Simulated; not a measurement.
# EuCo2P2 (I4/mmm): seeking the equilibrium cell, part 3 of 4

Aim: the volume at which the pressure of EuCo2P2 (I4/mmm) vanishes.

DFT r²SCAN, scalar-relativistic, plane waves, PAW. The steps go on from the part before.

**4. Next volume, run 3**

Input file input.yaml:

```yaml
crystal:
  lattice:
    - [-1.8891794573, 1.8891794573, 5.3851563714]
    - [1.8891794573, -1.8891794573, 5.3851563714]
    - [1.8891794573, 1.8891794573, -5.3851563714]
  atoms:
    - { symbol: Eu, position: [0.0, 0.0, 0.0], spin: 7.41 }
    - { symbol: Co, position: [0.75, 0.25, 0.5], spin: 0.73 }
    - { symbol: Co, position: [0.25, 0.75, 0.5], spin: 0.73 }
    - { symbol: P, position: [0.6470061557, 0.6470061557, 0.0] }
    - { symbol: P, position: [0.3529938443, 0.3529938443, 0.0] }
basis:
  ecutwfc: 500
  ecutrho_ratio: 4
kpoints:
  mp_grid: { grid: [14, 14, 14] }
hamiltonian:
  xc: r2scan
scf:
  occupations: { method: gaussian, width: 0.05 }
output:
  forces: true
  stress: true
  eigenvalues: true
  populations: true
magnetization:
  spin_polarized: true
relax:
  f_tol: 0.01
  max_steps: 40
  cell: { stress_tol: 0.1, fix: [volume] }
```

Started as:

```
dft run input.yaml --threads 4 --pin off --max-ram 10240MiB --backend cpu --events-out ev --progress --plain --runs-dir out
```

Output:

```text
Warning: where an SCF of this run starts from atoms to list the orders of its open shells, Eu (site 0, from 0) starts with 6.32 μB on its 4f shell and 0.68 μB on its 5d shell, in the place of the 7.41 μB that the deck gives it: its open shells can hold no more by Hund's first rule. To start from spheres of the given moment, type scf.initial_density.shell_occupations: []
Warning: RAYON_NUM_THREADS=4 ignored (pool sized by the plan → 4); use --threads N
basis.fft_grid_basis auto: the FFT boxes are laid along the combinations [[1, 0, 1], [0, 1, 1], [0, 0, 1]] of the cell's own vectors, 3.778, 3.778 and 6.011 Å long. The dense box has 30×30×45 points. Along the cell's own vectors, as sized, it would have 45×45×45, 2.25 times as many. Of the 16 symmetry operations that the crystal satisfies within crystal.symmetry.tolerance (time reversal apart; of a slab, those that keep its plane) the dense box along the cell's own vectors carries 16, and the one as laid loses 12 of those. basis.fft_grid_basis: typed keeps the cell's own vectors: state it where this run's energies or levels are differenced outside the engine with another run's, or held beside a run that keeps those vectors.
Eu: projections on atomic orbitals take those of the free atom [Kr 4d10] 4f7 5s2 5p6 5d0 6s2, of charge +0.00 (hamiltonian.pseudopotentials.projection_atoms); the dataset's partial waves leave at most 1.0e-3 of an orbital's norm unspanned inside its sphere
Engine: dft, x86_64-unknown-linux-gnu
Pseudopotentials: kind: paw
Pseudopotential: Eu, paw, valence charge 17, recommended cutoff 500 eV (meta_gga), Eu.paw
Pseudopotential: Co, paw, valence charge 17, recommended cutoff 500 eV (meta_gga), Co.paw
Pseudopotential: P, paw, valence charge 5, recommended cutoff 500 eV (meta_gga), P.paw
Functional definition: r2SCAN
  parameter k0 = 0.174
  parameter k1 = 0.065
  parameter a1 = 4.9479
  exchange = r2scan_x(k0 = k0, k1 = k1, a1 = a1)
  correlation = r2scan_c
Crystal: 5 atoms, lattice volume = 76.878 Å³
Basis set: ecut = 500 eV, 1935 PW (Γ), FFT grids on a1+a3, a2+a3, a3, exchange–correlation on 120×120×180 points (64 copies of the dense FFT grid, shifted against one another)
Bands: 42, of which v1, the nominal top of the filled ones, is band 31 counted from 1 (30 counted from 0)
Symmetry: 16 space group operations
Space group: I4/mmm (ITA 139), of the structure as read, at distance tolerance 4.3e-5 Å
Magnetic group: BNS 139.531 (UNI 1191), of the structure as read, at distance tolerance 4.3e-5 Å
k-points: 244 of 2744
Non-local potential: Eu, projectors of the file, l = 0: 3, l = 1: 2, l = 2: 2, l = 3: 3
Non-local potential: Co, projectors of the file, l = 0: 3, l = 1: 2, l = 2: 3, l = 3: 1
Non-local potential: P, projectors of the file, l = 0: 2, l = 1: 2, l = 2: 2
PAW form: soft (Blöchl's): semilocal exchange-correlation on the pseudo side does not see the compensation charge
PAW frozen core: Eu, regenerated for the run's functional (the file was generated under x = pbe(κ = 0.804, μ = 0.2195149727645171), c = pbe(β = 0.06672455060314922))
PAW frozen core: Co, regenerated for the run's functional (the file was generated under x = pbe(κ = 0.804, μ = 0.2195149727645171), c = pbe(β = 0.06672455060314922))
PAW frozen core: P, regenerated for the run's functional (the file was generated under x = pbe(κ = 0.804, μ = 0.2195149727645171), c = pbe(β = 0.06672455060314922))
PAW one-centre angular grid: Eu, 2702 points (default); XC on 160 Gauss nodes
PAW one-centre angular grid: Co, 590 points (default); XC on 160 Gauss nodes
PAW one-centre angular grid: P, 302 points (default); XC on 160 Gauss nodes
Initial density: superposition of atomic densities (chi_scale 0.1, normalization cell)
Starting moments: Σ|m| = 8.87 μB on 3 of 5 sites
Initial wavefunctions: pseudopotential atomic-orbital guess
Functional: x = r2scan, c = r2scan; τ floored in thin density (d = 2e-4 eV/Å³)
iter 1 solved again at ethr=2.50e-3 eV; its pass at ethr=3.10e-3 eV (dr2=1.53e0 eV) is discarded
SCF iter   1: F=—  HF=-20562.794351 eV  |F-HF|=—  |Δ(HF+E_count)|=         —  Δρ=4.56e-2 (↑3.46e-2 ↓4.56e-2)  dr2=2.43e0  dr2_τ=3.43e-2  dr2_m=3.75e-1  M=8.158 μB ∫|m|=8.334 μB  β_m=1.00  ethr=2.50e-3  ⟨swp⟩=2.8  Hψ=125519  notcnv=0
Mixer restart at iter 1: flushing history
preconditioner: auto → Kerker (q_TF=auto, 2.625 Å⁻¹)  [metal: Δε(μ)=0.003 eV  Ē_g=9.967 eV  σ=0.050 eV  W_gap=0.03  n_scr=24 (ndim 8)  ℏωp=27.8 eV  f_vac=0.000  D(μ)=5.27/eV (n_scr^D=54)]
spin=Collinear: Kerker preconditioning applied to the charge; magnetization (m = ρ↑ − ρ↓) channel mixes plain (no charge-response kernel on spin).
SCF iter   2: F=—  HF=-20562.030363 eV  |F-HF|=—  |Δ(HF+E_count)|=   7.64e-1  Δρ=2.53e-2 (↑2.53e-2 ↓1.93e-2)  dr2=2.13e0  dr2_τ=8.63e-3  dr2_m=1.77e-2  M=8.139 μB ∫|m|=8.378 μB  β_m=1.00  ethr=2.50e-3  ⟨swp⟩=3.2  Hψ=43498  notcnv=0  defer=1238  κ⁻¹=1.0e0(r=1)
SCF iter   3: F=—  HF=-20563.183404 eV  |F-HF|=—  |Δ(HF+E_count)|=    1.15e0  Δρ=1.99e-2 (↑1.99e-2 ↓1.74e-2)  dr2=1.85e0  dr2_τ=2.68e-3  dr2_m=4.54e-3  M=8.149 μB ∫|m|=8.390 μB  β_m=1.00  ethr=2.50e-3  ⟨swp⟩=2.0  Hψ=28630  notcnv=0  defer=1256  κ⁻¹=4.8e-3(r=2)
SCF iter   4: F=—  HF=-20565.529586 eV  |F-HF|=—  |Δ(HF+E_count)|=    2.35e0  Δρ=1.16e-2 (↑1.15e-2 ↓1.16e-2)  dr2=1.21e0  dr2_τ=1.91e-3  dr2_m=3.13e-4  M=8.183 μB ∫|m|=8.426 μB  β_m=1.00  ethr=2.50e-3  ⟨swp⟩=2.7  Hψ=32731  notcnv=0  defer=1248  κ⁻¹=2.6e-3(r=3)
SCF iter   5: F=—  HF=-20565.832965 eV  |F-HF|=—  |Δ(HF+E_count)|=   3.03e-1  Δρ=8.17e-3 (↑8.17e-3 ↓7.66e-3)  dr2=3.31e-1  dr2_τ=4.59e-3  dr2_m=9.52e-4  M=8.248 μB ∫|m|=8.499 μB  β_m=1.00  ethr=1.99e-3  ⟨swp⟩=3.2  Hψ=39102  notcnv=0  defer=1277  κ⁻¹=1.7e-3(r=4)
SCF iter   6: F=—  HF=-20565.913711 eV  |F-HF|=—  |Δ(HF+E_count)|=   8.07e-2  Δρ=7.13e-3 (↑7.02e-3 ↓7.13e-3)  dr2=8.90e-2  dr2_τ=9.30e-4  dr2_m=2.94e-4  M=8.258 μB ∫|m|=8.525 μB  β_m=1.00  ethr=5.42e-4  ⟨swp⟩=3.0  Hψ=37281  notcnv=0  defer=1301  κ⁻¹=6.6e-4(r=5)
SCF iter   7: F=—  HF=-20566.173833 eV  |F-HF|=—  |Δ(HF+E_count)|=         —  Δρ=7.76e-3 (↑7.76e-3 ↓4.79e-3)  dr2=9.10e-2  dr2_τ=2.53e-4  dr2_m=1.84e-3  M=8.222 μB ∫|m|=8.502 μB  β_m=1.00  ethr=1.46e-4  ⟨swp⟩=2.7  Hψ=37640  notcnv=0  defer=1301
Mixer restart at iter 7: flushing history
SCF iter   8: F=—  HF=-20566.198244 eV  |F-HF|=—  |Δ(HF+E_count)|=   2.44e-2  Δρ=4.38e-3 (↑4.38e-3 ↓3.80e-3)  dr2=4.78e-2  dr2_τ=5.94e-4  dr2_m=7.61e-5  M=8.222 μB ∫|m|=8.502 μB  β_m=1.00  ethr=1.46e-4  ⟨swp⟩=2.1  Hψ=27630  notcnv=0  defer=1299  κ⁻¹=1.0e0(r=1)
SCF iter   9: F=—  HF=-20566.218182 eV  |F-HF|=—  |Δ(HF+E_count)|=   1.99e-2  Δρ=1.91e-3 (↑1.91e-3 ↓1.54e-3)  dr2=1.48e-2  dr2_τ=5.76e-5  dr2_m=5.11e-5  M=8.223 μB ∫|m|=8.503 μB  β_m=1.00  ethr=7.84e-5  ⟨swp⟩=2.6  Hψ=34919  notcnv=0  defer=1299  κ⁻¹=5.2e-2(r=2)
SCF iter  10: F=—  HF=-20566.219477 eV  |F-HF|=—  |Δ(HF+E_count)|=   1.30e-3  Δρ=1.47e-3 (↑1.47e-3 ↓1.41e-3)  dr2=6.89e-3  dr2_τ=8.11e-5  dr2_m=5.81e-6  M=8.222 μB ∫|m|=8.501 μB  β_m=1.00  ethr=2.42e-5  ⟨swp⟩=2.2  Hψ=37534  notcnv=0  defer=1388  κ⁻¹=1.7e-2(r=3)
SCF iter  11: F=—  HF=-20566.223027 eV  |F-HF|=—  |Δ(HF+E_count)|=   3.55e-3  Δρ=6.52e-4 (↑5.27e-4 ↓6.52e-4)  dr2=1.32e-3  dr2_τ=7.15e-6  dr2_m=3.65e-5  M=8.217 μB ∫|m|=8.492 μB  β_m=1.00  ethr=1.13e-5  ⟨swp⟩=2.2  Hψ=39828  notcnv=0  defer=1392  κ⁻¹=2.0e-3(r=4)
SCF iter  12: F=—  HF=-20566.222808 eV  |F-HF|=—  |Δ(HF+E_count)|=   2.18e-4  Δρ=4.56e-4 (↑4.56e-4 ↓4.22e-4)  dr2=5.87e-4  dr2_τ=5.89e-6  dr2_m=1.89e-6  M=8.216 μB ∫|m|=8.489 μB  β_m=1.00  ethr=2.16e-6  ⟨swp⟩=2.3  Hψ=33134  notcnv=0  defer=1392  κ⁻¹=1.3e-3(r=5)
SCF iter  13: F=—  HF=-20566.223263 eV  |F-HF|=—  |Δ(HF+E_count)|=   4.55e-4  Δρ=1.99e-4 (↑1.71e-4 ↓1.99e-4)  dr2=8.54e-5  dr2_τ=1.60e-6  dr2_m=1.48e-6  M=8.215 μB ∫|m|=8.488 μB  β_m=1.00  ethr=9.63e-7  ⟨swp⟩=2.0  Hψ=34458  notcnv=0  defer=1392  κ⁻¹=5.6e-4(r=6)
SCF iter  14: F=—  HF=-20566.223230 eV  |F-HF|=—  |Δ(HF+E_count)|=   3.37e-5  Δρ=1.44e-4 (↑1.44e-4 ↓1.15e-4)  dr2=3.61e-5  dr2_τ=3.63e-7  dr2_m=5.95e-7  M=8.215 μB ∫|m|=8.487 μB  β_m=1.00  ethr=1.40e-7  ⟨swp⟩=2.0  Hψ=35857  notcnv=0  defer=1392  κ⁻¹=1.6e-4(r=7)
SCF iter  15: F=—  HF=-20566.223309 eV  |F-HF|=—  |Δ(HF+E_count)|=   7.94e-5  Δρ=8.09e-5 (↑8.09e-5 ↓6.62e-5)  dr2=1.60e-5  dr2_τ=8.97e-8  dr2_m=1.04e-7  M=8.214 μB ∫|m|=8.487 μB  β_m=1.00  ethr=5.91e-8  ⟨swp⟩=2.0  Hψ=32103  notcnv=0  defer=1391  κ⁻¹=2.1e-5(r=8)
SCF iter  16: F=—  HF=-20566.223310 eV  |F-HF|=—  |Δ(HF+E_count)|=   5.63e-7  Δρ=1.20e-4 (↑1.20e-4 ↓9.92e-5)  dr2=2.38e-5  dr2_τ=1.14e-7  dr2_m=1.87e-7  M=8.214 μB ∫|m|=8.487 μB  β_m=1.00  ethr=2.62e-8  ⟨swp⟩=2.0  Hψ=31951  notcnv=0  defer=1387  κ⁻¹=7.1e-6(r=8)
SCF iter  17: F=—  HF=-20566.223313 eV  |F-HF|=—  |Δ(HF+E_count)|=   3.90e-6  Δρ=6.07e-5 (↑6.07e-5 ↓5.21e-5)  dr2=5.35e-6  dr2_τ=9.56e-8  dr2_m=2.33e-8  M=8.214 μB ∫|m|=8.487 μB  β_m=1.00  ethr=2.62e-8  ⟨swp⟩=2.3  Hψ=27212  notcnv=0  defer=1387  κ⁻¹=9.6e-6(r=8)
SCF iter  18: F=—  HF=-20567.377302 eV  |F-HF|=—  |Δ(HF+E_count)|=         —  Δρ=9.00e-2 (↑9.00e-2 ↓8.78e-2)  dr2=5.36e-3  dr2_τ=5.39e-2  dr2_m=5.57e0  M=6.090 μB ∫|m|=7.828 μB  β_m=1.00  ethr=8.78e-9  ⟨swp⟩=2.0  Hψ=35512  notcnv=0  defer=1387
Mixer restart at iter 18: flushing history
SCF iter  19: F=—  HF=-20566.167956 eV  |F-HF|=—  |Δ(HF+E_count)|=    1.21e0  Δρ=1.80e-2 (↑1.26e-2 ↓1.80e-2)  dr2=1.27e-2  dr2_τ=1.21e-3  dr2_m=1.64e-1  M=5.914 μB ∫|m|=8.042 μB  β_m=1.00  ethr=8.20e-5  ⟨swp⟩=3.7  Hψ=52054  notcnv=0  defer=1407
SCF iter  20: F=—  HF=-20566.174109 eV  |F-HF|=—  |Δ(HF+E_count)|=         —  Δρ=4.98e-3 (↑4.57e-3 ↓4.98e-3)  dr2=3.40e-4  dr2_τ=3.10e-4  dr2_m=1.59e-2  M=5.847 μB ∫|m|=8.161 μB  β_m=1.00  ethr=2.09e-5  ⟨swp⟩=2.1  Hψ=43096  notcnv=0  defer=1806
Mixer restart at iter 20: flushing history
SCF iter  21: F=—  HF=-20566.177465 eV  |F-HF|=—  |Δ(HF+E_count)|=   3.36e-3  Δρ=2.61e-3 (↑2.54e-3 ↓2.61e-3)  dr2=2.96e-4  dr2_τ=3.99e-5  dr2_m=4.54e-3  M=5.805 μB ∫|m|=8.226 μB  β_m=1.00  ethr=5.58e-7  ⟨swp⟩=3.0  Hψ=39424  notcnv=0  defer=1806  κ⁻¹=1.0e0(r=1)
SCF iter  22: F=—  HF=-20566.186283 eV  |F-HF|=—  |Δ(HF+E_count)|=   8.82e-3  Δρ=9.44e-4 (↑9.44e-4 ↓7.85e-4)  dr2=2.50e-4  dr2_τ=3.22e-6  dr2_m=4.54e-4  M=5.745 μB ∫|m|=8.317 μB  β_m=1.00  ethr=4.84e-7  ⟨swp⟩=3.0  Hψ=42570  notcnv=0  defer=1807  κ⁻¹=5.1e-3(r=2)
SCF iter  23: F=—  HF=-20566.193936 eV  |F-HF|=—  |Δ(HF+E_count)|=   7.65e-3  Δρ=2.94e-4 (↑2.94e-4 ↓2.03e-4)  dr2=1.22e-4  dr2_τ=6.30e-7  dr2_m=2.10e-5  M=5.694 μB ∫|m|=8.397 μB  β_m=1.00  ethr=4.10e-7  ⟨swp⟩=3.0  Hψ=42616  notcnv=0  defer=1807  κ⁻¹=1.8e-3(r=3)
SCF iter  24: F=—  HF=-20566.194734 eV  |F-HF|=—  |Δ(HF+E_count)|=   7.98e-4  Δρ=2.22e-4 (↑1.63e-4 ↓2.22e-4)  dr2=4.01e-5  dr2_τ=5.17e-7  dr2_m=1.40e-5  M=5.666 μB ∫|m|=8.445 μB  β_m=1.00  ethr=2.01e-7  ⟨swp⟩=3.0  Hψ=41093  notcnv=0  defer=1807  κ⁻¹=5.5e-4(r=4)
SCF iter  25: F=—  HF=-20566.194944 eV  |F-HF|=—  |Δ(HF+E_count)|=         —  Δρ=1.48e-4 (↑1.08e-4 ↓1.48e-4)  dr2=7.96e-6  dr2_τ=2.23e-7  dr2_m=9.37e-6  M=5.675 μB ∫|m|=8.429 μB  ethr=6.57e-8  ⟨swp⟩=2.7  Hψ=36675  notcnv=0  defer=1806
Mixer restart at iter 25: flushing history
SCF iter  26: F=—  HF=-20566.223316 eV  |F-HF|=—  |Δ(HF+E_count)|=         —  Δρ=1.40e-5 (↑1.40e-5 ↓1.38e-5)  dr2=4.36e-7  dr2_τ=9.55e-9  dr2_m=3.46e-8  M=8.214 μB ∫|m|=8.487 μB  β_m=1.00  ethr=8.78e-9  ⟨swp⟩=3.9  Hψ=41113  notcnv=0  defer=1362
SCF iter  27: F=—  HF=-20566.223316 eV  |F-HF|=—  |Δ(HF+E_count)|=   3.94e-8  Δρ=8.31e-6 (↑8.31e-6 ↓8.25e-6)  dr2=2.35e-7  dr2_τ=2.88e-9  dr2_m=5.03e-9  M=8.214 μB ∫|m|=8.487 μB  β_m=1.00  ethr=7.15e-10  ⟨swp⟩=2.0  Hψ=27529  notcnv=0  defer=1362  κ⁻¹=1.0e0(r=1)
SCF iter  28: F=—  HF=-20566.223316 eV  |F-HF|=—  |Δ(HF+E_count)|=   3.17e-8  Δρ=4.85e-6 (↑4.05e-6 ↓4.85e-6)  dr2=1.01e-7  dr2_τ=6.93e-10  dr2_m=1.77e-9  M=8.214 μB ∫|m|=8.486 μB  β_m=1.00  ethr=3.85e-10  ⟨swp⟩=2.0  Hψ=29925  notcnv=0  defer=1362  κ⁻¹=3.3e-2(r=2)
SCF iter  29: F=—  HF=-20566.223316 eV  |F-HF|=—  |Δ(HF+E_count)|=   5.95e-9  Δρ=3.79e-6 (↑3.79e-6 ↓2.76e-6)  dr2=4.86e-8  dr2_τ=1.71e-10  dr2_m=2.29e-9  M=8.214 μB ∫|m|=8.486 μB  β_m=1.00  ethr=1.66e-10  ⟨swp⟩=2.0  Hψ=29033  notcnv=0  defer=1362  κ⁻¹=2.8e-2(r=3)
SCF iter  30: F=—  HF=-20566.223316 eV  |F-HF|=—  |Δ(HF+E_count)|=   7.71e-9  Δρ=3.11e-6 (↑3.11e-6 ↓1.66e-6)  dr2=2.70e-8  dr2_τ=1.34e-10  dr2_m=1.29e-9  M=8.214 μB ∫|m|=8.486 μB  β_m=1.00  ethr=7.97e-11  ⟨swp⟩=2.2  Hψ=29528  notcnv=0  defer=1362  κ⁻¹=1.9e-2(r=4)
SCF iter  31: F=-20566.223316 eV  HF=-20566.223316 eV  |F-HF|=6.66e-8  |Δ(HF+E_count)|=   4.02e-9  Δρ=8.29e-6 (↑8.29e-6 ↓2.52e-6)  dr2=6.95e-8  dr2_τ=1.37e-10  dr2_m=1.01e-8  M=8.214 μB ∫|m|=8.487 μB  ethr=4.42e-11  ⟨swp⟩=9.0  Hψ=95762  notcnv=0
SCF 1 converged in 31 iterations: F = -20566.223316 eV  dr2 = 6.95e-8
relax step   1: F+E_penalty+E_count = -20566.22331593 eV  Δ(F+E_penalty+E_count) = +0.000e0 eV  max|allowed force component| = 4.049e-2 eV/Å  Δτ_max = 0.0000 Å  P = +0.406 GPa  Ω = 76.878 Å³  fix = [volume]  reactions: volume +0.406 GPa  (31 SCF iters, dr2 threshold 1.00e-7 eV, accepted)
[... 19 lines left out ...]
relax step   2: F+E_penalty+E_count = -20566.22341868 eV  Δ(F+E_penalty+E_count) = -1.028e-4 eV  max|allowed force component| = 1.699e-2 eV/Å  Δτ_max = 0.0017 Å  P = +0.322 GPa  Ω = 76.878 Å³  energy of the carried Pulay correction = +2.934e-17 eV  fix = [volume]  reactions: volume +0.322 GPa  (12 SCF iters, dr2 threshold 1.02e-7 eV, accepted)
[... 17 lines left out ...]
relax step   3: F+E_penalty+E_count = -20566.22345529 eV  Δ(F+E_penalty+E_count) = -3.660e-5 eV  max|allowed force component| = 1.724e-3 eV/Å  Δτ_max = 0.0014 Å  P = +0.243 GPa  Ω = 76.878 Å³  energy of the carried Pulay correction = +2.010e-15 eV  fix = [volume]  reactions: volume +0.243 GPa  (13 SCF iters, dr2 threshold 1.80e-8 eV, accepted)
[... 31 lines left out ...]
relax step   4: F+E_penalty+E_count = -20566.22345043 eV  Δ(F+E_penalty+E_count) = +4.855e-6 eV  max|allowed force component| = 1.729e-3 eV/Å  Δτ_max = 0.0000 Å  P = +0.243 GPa  Ω = 76.878 Å³  fix = [volume]  reactions: volume +0.243 GPa  stress off target by 3.36e-2 GPa on what of the cell is left free  SCF on the basis re-selected at this cell (its energy is not comparable with the rows above)  (24 SCF iters)
basis re-selected at this cell: Δ(F+E_penalty+E_count) = +4.855e-6 eV, ΔP = +0.000 GPa vs the last step (what re-selecting the basis moved, of the pressure what is left beyond the Pulay correction that the steps carried, after the strain that the cell walked since its last selection, with what the two solves' SCF thresholds leave and, on support functions, any second-order correction that the steps lacked; it is no measure of the basis error at this ecutwfc). This SCF's stress stands 3.36e-2 GPa from its target on what of the cell is left free (relax.cell.stress_tol is 1.00e-1 GPa) and its largest allowed force component is 1.73e-3 eV/Å (relax.f_tol is 1.00e-2 eV/Å): within both
SCF converged after 24 iterations
Stability not checked: this state was not tested for a lower state beside it, because the mixer in use, unlike msr1, does not test its closes by its own steps (another_mixer; see scf.mixing.algorithm and scf.lower_state_search)
Magnetization: 8.2167 μB (34.6083 up, 26.3917 down)
Absolute magnetization: 8.4921 μB (∫|ρ↑−ρ↓|, with the PAW one-centre terms)
Spin contamination: 0.0860 ħ² per cell (⟨S²⟩ above its minimum at these occupations)
Per-site moments (μB) at R_I (Å): [(6.734127349154928, 1.2805467641221966), (0.6650357312827743, 0.9044164677014912), (0.665035731282774, 0.9044164677014912), (-0.015357723080667553, 0.9044164677014912), (-0.01535772308066782, 0.9044164677014912)]
Free energy (F): -20566.223450 eV
Harris-Foulkes:  -20566.223450 eV  (|F-HF|=4.00e-11)
Internal energy: -20566.219467 eV  (E = F + TS)
E sigma→0 (E₀):  -20566.221459 eV
Entropy (-TS):   -0.003983 eV (-0.797 meV/atom)
Fermi energy:    14.588135 eV
--- Per-component energies (eV) ---
  E_band       = -559.642406
  E_kinetic    = 1419.802024
  E_local      = -9788.434000  (includes V_loc(G=0)·N_el)
  E_nonlocal   = 1446.683221
  E_hartree    = 4197.202160
  E_xc         = -610.739196
  E_vxc        = -827.031018  (∫ρ·V_xc dr)
  E_paw        = -10606.731384  (= ΣΔE_a)
  E_vpaw       = -1254.156862  (= ΣTr[D̂ρ^β])
  E_aug_tail   = 0.000074  (compensation charges beyond the density's cutoff)
  E_vtau       = 49.089606  (kinetic-family band-sum trace: ∫τ·v_τ [+ j·A + Jᵃ·Aᵃ] dr)
  E_ewald      = -6623.511012
  E_core_change = -0.491353  (= ΣΔE_core)
  E_smearing   = -0.003983  (= −TS)
  E_closure    = -0.000000  (closes the sum)
  Σ components = -20566.223450   (vs F -20566.223450, Δ=0.00e0)
--- Forces (eV/Å), atoms counted from 1 ---
  atom   1  Eu     0.00000000     0.00000000    -0.00000000
  atom   2  Co     0.00000000     0.00000000     0.00000000
  atom   3  Co    -0.00000000     0.00000000    -0.00000000
  atom   4  P     -0.00000000     0.00000000     0.00172898
  atom   5  P      0.00000000     0.00000000    -0.00172898
  max |Σ_I F_I| component: 3.82e-17 eV/Å
--- Stress (GPa, compression-positive) ---
        0.259622       0.000000      -0.000000
        0.000000       0.259622      -0.000000
       -0.000000      -0.000000       0.209156
  P = ⅓ Tr σ = 0.2428 GPa (2.428 kbar)
--- Band table (eV; the first three rows and the last of 488) ---
  k-point 0 ↑: bands = ["-84.4636", "-84.4492", "-46.4887", "-46.4887", "-46.4091", "-46.4091", "-46.0637", "-46.0461", "-28.0656", "-6.2538", "-6.1162", "-6.1162", "0.8674", "3.5991", "7.8861", "9.9679", "9.9679", "10.0052", "10.4501", "10.6889", "10.6889", "12.4674", "12.7606", "13.1788", "13.4216", "13.4429", "13.4429", "13.9151", "13.9151", "14.0421", "14.1112", "14.1440", "14.1440", "14.2209", "14.3751", "16.7792", "16.7792", "18.5426", "18.5688", "19.0357", "19.1148", "19.5700"]
[... 3 lines left out ...]
--- Relaxed structure (3 steps of the walk, 3 accepted, 1 SCFs on fresh bases) ---
  F+E_penalty+E_count = -20566.22345043 eV   max|allowed force component| = 1.729e-3 eV/Å   (the final SCF, on the basis selected at the relaxed cell)
  cell:  # Å, volume = 76.8785 Å³
    - [-1.8899697234944237, 1.8899697234944237, 5.380653847105412]
    - [1.8899697234944237, -1.8899697234944237, 5.380653847105412]
    - [1.8899697234944237, 1.8899697234944237, -5.380653847105412]
  atoms:
    - { symbol: Eu, position: [8.053264178129277e-21, 8.053264178129188e-21, -6.431315756240393e-35] }
    - { symbol: Co, position: [0.75, 0.25000000000000006, 0.5] }
    - { symbol: Co, position: [0.25000000000000006, 0.75, 0.5] }
    - { symbol: P, position: [0.6467238700399565, 0.6467238700399565, 9.314269495614964e-35] }
    - { symbol: P, position: [0.3532761299600436, 0.3532761299600436, 4.5756280289497305e-35] }
--- Löwdin populations: 5 sites ---
  site symbol       q [e]    m [muB]
     0     Eu     17.1455     6.9853
     1     Co     16.5468     0.6483
     2     Co     16.5468     0.6483
     3      P      5.0946    -0.0081
     4      P      5.0946    -0.0081
  spilling = 0.009369 (of n_electrons = 61.000000)
```

Wall time 3 min (4 threads of Intel Xeon 6975P-C (Granite Rapids), shared host); peak memory 2.3 GiB.

How the relaxation went:

| step | energy from step 1 (meV/atom) | largest force component (eV/Å) | pressure (GPa) | volume (Å³/atom) |
| --- | --- | --- | --- | --- |
| 1 | 0.0 | 0.040 | 0.41 | 15.376 |
| 2 | 0.0 | 0.017 | 0.32 | 15.376 |
| 3 | 0.0 | 0.002 | 0.24 | 15.376 |
| 4 | 0.0 | 0.002 | 0.24 | 15.376 |

Step 1 is the start. Step 4 repeats the geometry before it on a plane-wave basis chosen anew for the final cell, which leaves the energy as it was. The run keeps the 16 symmetry operations that it found, so it can't reach a distortion that breaks them.

Read off: volume 15.376 Å³/atom, pressure 0.24 GPa, a metal on this mesh, moments in the atoms' spheres Eu 6.73; Co 0.67 μB.

[end of part 3 of 4]
